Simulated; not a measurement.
# GeH+ (singlet): correlated methods under varied settings at distance Ge1–H2 = 1.589 Å

Aim: run GeH+ (singlet) at one geometry under a spread of methods and options, and see what each costs and gives.

Computed with an electronic-structure code, Gaussian basis. Level: the settings change from run to run.

21 further runs of the same task are left out: 15 that didn't finish, 6 set aside as unsound or not needed.

**1. The geometry**

The geometry derives from a PBE0/def2-TZVP stationary point (not a proven minimum). One bond is set to the value named and the two fragments are kept rigid. No spin-orbit coupling is included. The filled d shell of Ge may be among the frozen orbitals whatever the setting's name suggests; the logs give the count.

2 atoms, charge 1, spin multiplicity 1.

Atoms are counted from 1 here; the program's logs count them from 0.

Bond lengths: Ge1–H2 1.589 Å.

Geometry (Å):

```xyz
2
charge 1, multiplicity 1
Ge    0.0000    0.0000    0.0000
H     0.0000    0.0000    1.5886
```

**2. MP2 on RHF/def2-SVPD**

Contents of in.yaml:

```yaml
crystal:
  periodic: [false, false, false]
  atoms:
    - {symbol: Ge, position_ang: [0.000000, 0.000000, 0.000000]}
    - {symbol: H, position_ang: [0.000000, 0.000000, 1.588631]}
basis:
  gaussian: {orbitals: def2-SVPD}
total_charge: 1
magnetization: {spin_polarized: false}
hamiltonian: {pseudopotentials: {relativity: none}}
correlation: {method: mp2, electrons: outside_noble_gas}
output: {forces: true}
```

Command:

```bash
$ dft run in.yaml --threads 1 --pin off --events-out ev --progress --plain --max-ram 2393MiB
```

The log of the run:

```text
Functional definition: HF
  name "HF"
  cite "Fock, Z. Phys. 61, 126 (1930) doi:10.1007/BF01340294"
  parent pbe
  exchange = exact_x
  correlation = 0
445 factors; integrals over basis functions are off by at most 1.3e-3 eV
mean field evaluation 1: about -56473.1859 eV, gradient 8.7e0 eV
mean field evaluation 2: about -56473.1859 eV, gradient 8.7e0 eV
mean field evaluation 4: about -56473.5032 eV, gradient 9.9e-1 eV
mean field evaluation 8: about -56473.5053 eV, gradient 2.9e-4 eV
mean field -56473.50526299 eV, -2075.3630392981 hartree, gradient 1.9e-6 eV, S^2 0.000000; 0 other end points of the search recorded, 0 dependent functions left out
14 core orbitals not correlated: weight in the atoms' cores, before any rotation towards them, 1.000 or more for the frozen orbitals, at most 0.000 for the correlated occupied ones
reference -56473.50526299 eV, -2075.3630392981 hartree; 2, 2 occupied and 30, 30 virtual orbitals, 445 factors
second order -1.52804686 eV of doubles, -0.00000000 eV of singles
the calculation of the forces begins
Total energy: -56475.03330984 eV, -2075.4191939842 hartree
Atom 0 at     0.000000     0.000000     0.000000 Å, force    -0.000000    -0.000000     0.166284 eV/Å
Atom 1 at     0.000000     0.000000     1.588631 Å, force     0.000000     0.000000    -0.166284 eV/Å
Dipole moment:     0.000000    -0.000000     0.073287 e Å
```

It took 0.51 s on 1 thread of Arm Neoverse V1, shared host.

**3. CASSCF(2,2)/6-31G**

Contents of in.yaml:

```yaml
crystal:
  periodic: [false, false, false]
  atoms:
    - {symbol: Ge, position_ang: [0.000000, 0.000000, 0.000000]}
    - {symbol: H, position_ang: [0.000000, 0.000000, 1.588631]}
basis:
  gaussian: {orbitals: 6-31G, fitting: {mean_field: def2-universal-jkfit}}
total_charge: 1
correlation: {active_space: {window: {electrons: 2, orbitals: 2}, states: [{multiplicity: 1, weights: [1, 1, 1]}]}}
output: {forces: true}
```

Launched as before.

The log of the run, cut to the lines that bear on the results:

```text
Functional definition: HF
  name "HF"
  cite "Fock, Z. Phys. 61, 126 (1930) doi:10.1007/BF01340294"
  parent pbe
[...]
284 factors; integrals over basis functions are off by at most 9.8e-2 eV
[...]
mean field -56471.41269321 eV, -2075.2861387770 hartree, gradient 1.5e-6 eV, S^2 0.000000; 0 other end points of the search recorded, 0 dependent functions left out
reference -56471.41269321 eV, -2075.2861387770 hartree; 16, 16 occupied and 15, 15 virtual orbitals, 284 factors
state -56471.47340004 eV, -2075.2883697118 hartree
state -56467.84666179 eV, -2075.1550895395 hartree
state -56463.01796876 eV, -2074.9776383437 hartree
[...]
Total energy: -56467.44601019 eV, -2075.1403658650 hartree
Atom 0 at     0.000000     0.000000     0.000000 Å, force    -0.000000    -0.000000    -0.259023 eV/Å
Atom 1 at     0.000000     0.000000     1.588631 Å, force     0.000000     0.000000     0.259023 eV/Å
Dipole moment:     0.000000    -0.000000     0.188642 e Å
```

Run time: 0.42 s. Hardware: 1 thread of Arm Neoverse V1, shared host.

From the report: 4 determinants; active occupations (of the averaged states) 1.00, 1.00.

**4. CCSD on RHF/6-31G***

Contents of in.yaml:

```yaml
crystal:
  periodic: [false, false, false]
  atoms:
    - {symbol: Ge, position_ang: [0.000000, 0.000000, 0.000000]}
    - {symbol: H, position_ang: [0.000000, 0.000000, 1.588631]}
basis:
  gaussian: {orbitals: "6-31G*"}
total_charge: 1
magnetization: {spin_polarized: false}
correlation: {method: ccsd, electrons: all, diis_vectors: 2}
scf: {lower_state_search: off}
```

Launched as before.

The log of the run, cut to the lines that bear on the results:

```text
Functional definition: HF
  name "HF"
  cite "Fock, Z. Phys. 61, 126 (1930) doi:10.1007/BF01340294"
  parent pbe
[...]
342 factors; integrals over basis functions are off by at most 4.7e-4 eV
[...]
mean field -56472.84912547 eV, -2075.3389266891 hartree, gradient 2.1e-6 eV, S^2 0.000000; 0 other end points of the search recorded, 0 dependent functions left out
reference -56472.84912547 eV, -2075.3389266891 hartree; 16, 16 occupied and 21, 21 virtual orbitals, 342 factors
second order -7.52186658 eV of doubles, -0.00000000 eV of singles
cycle   1  -6.99751672 eV  change    5.2e-1 eV  update   7.2e-2
[...]
cycle   9  -7.38220241 eV  change    2.7e-5 eV  update   1.1e-5
Total energy: -56480.23132788 eV, -2075.6102176237 hartree
Checks for a lower state left out: stability, starts, cluster_reference, orbital_swaps, neighbouring_geometries, increment
```

Wall time 0.48 s (1 thread of Arm Neoverse V1, shared host).

From the report: correlation -7.3822 eV; T1 0.006; largest double amplitude 0.08.

**5. HF/aug-cc-pVDZ**

Contents of in.yaml:

```yaml
crystal:
  periodic: [false, false, false]
  atoms:
    - {symbol: Ge, position_ang: [0.000000, 0.000000, 0.000000]}
    - {symbol: H, position_ang: [0.000000, 0.000000, 1.588631]}
basis:
  gaussian: {orbitals: aug-cc-pVDZ}
total_charge: 1
magnetization: {spin_polarized: false}
hamiltonian: {xc: hf}
output: {forces: true, orbitals: {seedname: orbitals}}
```

The command is unchanged.

The log of the run:

```text
Functional definition: HF
  name "HF"
  cite "Fock, Z. Phys. 61, 126 (1930) doi:10.1007/BF01340294"
  parent pbe
  exchange = exact_x
  correlation = 0
493 factors; integrals over basis functions are off by at most 9.0e-4 eV
mean field evaluation 1: about -56479.5067 eV, gradient 8.0e0 eV
mean field evaluation 2: about -56479.5066 eV, gradient 8.0e0 eV
mean field evaluation 4: about -56479.8500 eV, gradient 4.0e-1 eV
mean field evaluation 8: about -56479.8516 eV, gradient 1.6e-5 eV
mean field -56479.85155340 eV, -2075.5962611690 hartree, gradient 1.6e-5 eV, S^2 0.000000; 0 other end points of the search recorded, 0 dependent functions left out
the calculation of the forces begins
reference -56479.85155340 eV, -2075.5962611690 hartree; 16, 16 occupied and 29, 29 virtual orbitals, 493 factors
Total energy: -56479.85155340 eV, -2075.5962611690 hartree
Atom 0 at     0.000000     0.000000     0.000000 Å, force     0.000000    -0.000000     0.219462 eV/Å
Atom 1 at     0.000000     0.000000     1.588631 Å, force    -0.000000     0.000000    -0.219462 eV/Å
Dipole moment:    -0.000000     0.000000     0.095365 e Å
```

Run time: 0.57 s. Hardware: 1 thread of Arm Neoverse V1, shared host.

**6. FCI/def2-SVPD**

Contents of in.yaml:

```yaml
crystal:
  periodic: [false, false, false]
  atoms:
    - {symbol: Ge, position_ang: [0.000000, 0.000000, 0.000000]}
    - {symbol: H, position_ang: [0.000000, 0.000000, 1.588631]}
basis:
  gaussian: {orbitals: def2-SVPD}
total_charge: 1
correlation: {method: fci, electrons: outside_noble_gas}
output: {forces: true}
```

The command is unchanged.

The log of the run, cut to the lines that bear on the results:

```text
Functional definition: HF
  name "HF"
  cite "Fock, Z. Phys. 61, 126 (1930) doi:10.1007/BF01340294"
  parent pbe
[...]
702 factors; integrals over basis functions are off by at most 2.3e-7 eV
[...]
mean field -56473.50528888 eV, -2075.3630402498 hartree, gradient 1.9e-6 eV, S^2 0.000000; 0 other end points of the search recorded, 0 dependent functions left out
14 core orbitals not correlated: weight in the atoms' cores, before any rotation towards them, 1.000 or more for the frozen orbitals, at most 0.000 for the correlated occupied ones
reference -56473.50528888 eV, -2075.3630402498 hartree; 2, 2 occupied and 30, 30 virtual orbitals, 702 factors
state -56475.65159254 eV, -2075.4419154544 hartree
[...]
Total energy: -56475.65159254 eV, -2075.4419154544 hartree
Atom 0 at     0.000000     0.000000     0.000000 Å, force     0.000000    -0.000000     0.015554 eV/Å
Atom 1 at     0.000000     0.000000     1.588631 Å, force    -0.000000     0.000000    -0.015554 eV/Å
Dipole moment:    -0.000000    -0.000000     0.062595 e Å
```

It took 1.9 s on 1 thread of Arm Neoverse V1, shared host.

From the report: 63,088 determinants, symmetry A1.

**7. CCSD on RHF/aug-cc-pVDZ**

Contents of in.yaml:

```yaml
crystal:
  periodic: [false, false, false]
  atoms:
    - {symbol: Ge, position_ang: [0.000000, 0.000000, 0.000000]}
    - {symbol: H, position_ang: [0.000000, 0.000000, 1.588631]}
basis:
  gaussian: {orbitals: aug-cc-pVDZ}
total_charge: 1
magnetization: {spin_polarized: false}
correlation: {method: ccsd, electrons: outside_noble_gas}
output: {forces: true}
```

The command is unchanged.

The log of the run, cut to the lines that bear on the results:

```text
Functional definition: HF
  name "HF"
  cite "Fock, Z. Phys. 61, 126 (1930) doi:10.1007/BF01340294"
  parent pbe
[...]
493 factors; integrals over basis functions are off by at most 9.0e-4 eV
[...]
mean field -56479.85155340 eV, -2075.5962611690 hartree, gradient 1.0e-6 eV, S^2 0.000000; 0 other end points of the search recorded, 0 dependent functions left out
14 core orbitals not correlated: weight in the atoms' cores, before any rotation towards them, 1.000 or more for the frozen orbitals, at most 0.000 for the correlated occupied ones
reference -56479.85155340 eV, -2075.5962611690 hartree; 2, 2 occupied and 29, 29 virtual orbitals, 493 factors
second order -1.51060243 eV of doubles, -0.00000000 eV of singles
cycle   1  -1.89563976 eV  change   -3.9e-1 eV  update   5.8e-2
[...]
cycle  10  -2.09843220 eV  change   -2.2e-6 eV  update   5.7e-7
[...]
Total energy: -56481.94998560 eV, -2075.6733771299 hartree
Atom 0 at     0.000000     0.000000     0.000000 Å, force    -0.000000     0.000000    -0.058511 eV/Å
Atom 1 at     0.000000     0.000000     1.588631 Å, force     0.000000    -0.000000     0.058511 eV/Å
Dipole moment:     0.000000     0.000000     0.060955 e Å
```

Wall time 1 s (1 thread of Arm Neoverse V1, shared host).

From the report: correlation -2.0984 eV; T1 0.011; largest double amplitude 0.07.

**8. All runs side by side**

```
                                     level         correlated  functions  energy (eV)    time
                      MP2 on RHF/def2-SVPD  outside noble gas         46  -56475.0333  0.51 s
CASSCF(2,2)/6-31G (mean of several states)                            31  -56467.4460  0.42 s
                        CCSD on RHF/6-31G*                all         37  -56480.2313  0.48 s
                            HF/aug-cc-pVDZ                            45  -56479.8516  0.57 s
                             FCI/def2-SVPD  outside noble gas         46  -56475.6516   1.9 s
                   CCSD on RHF/aug-cc-pVDZ  outside noble gas         45  -56481.9500     1 s
```

**9. Results**

| quantity | value |
| --- | --- |
| runs | 6 |
| quickest | CASSCF(2,2)/6-31G (mean of several states), 0.42 s |
| slowest | FCI/def2-SVPD, 1.9 s |

What this shows: Total energies in different bases, with other cores or another treatment of relativity can't be set against each other. FCI/def2-SVPD took 5 times as long as CASSCF(2,2)/6-31G (mean of several states); the jobs differ in more than the method.
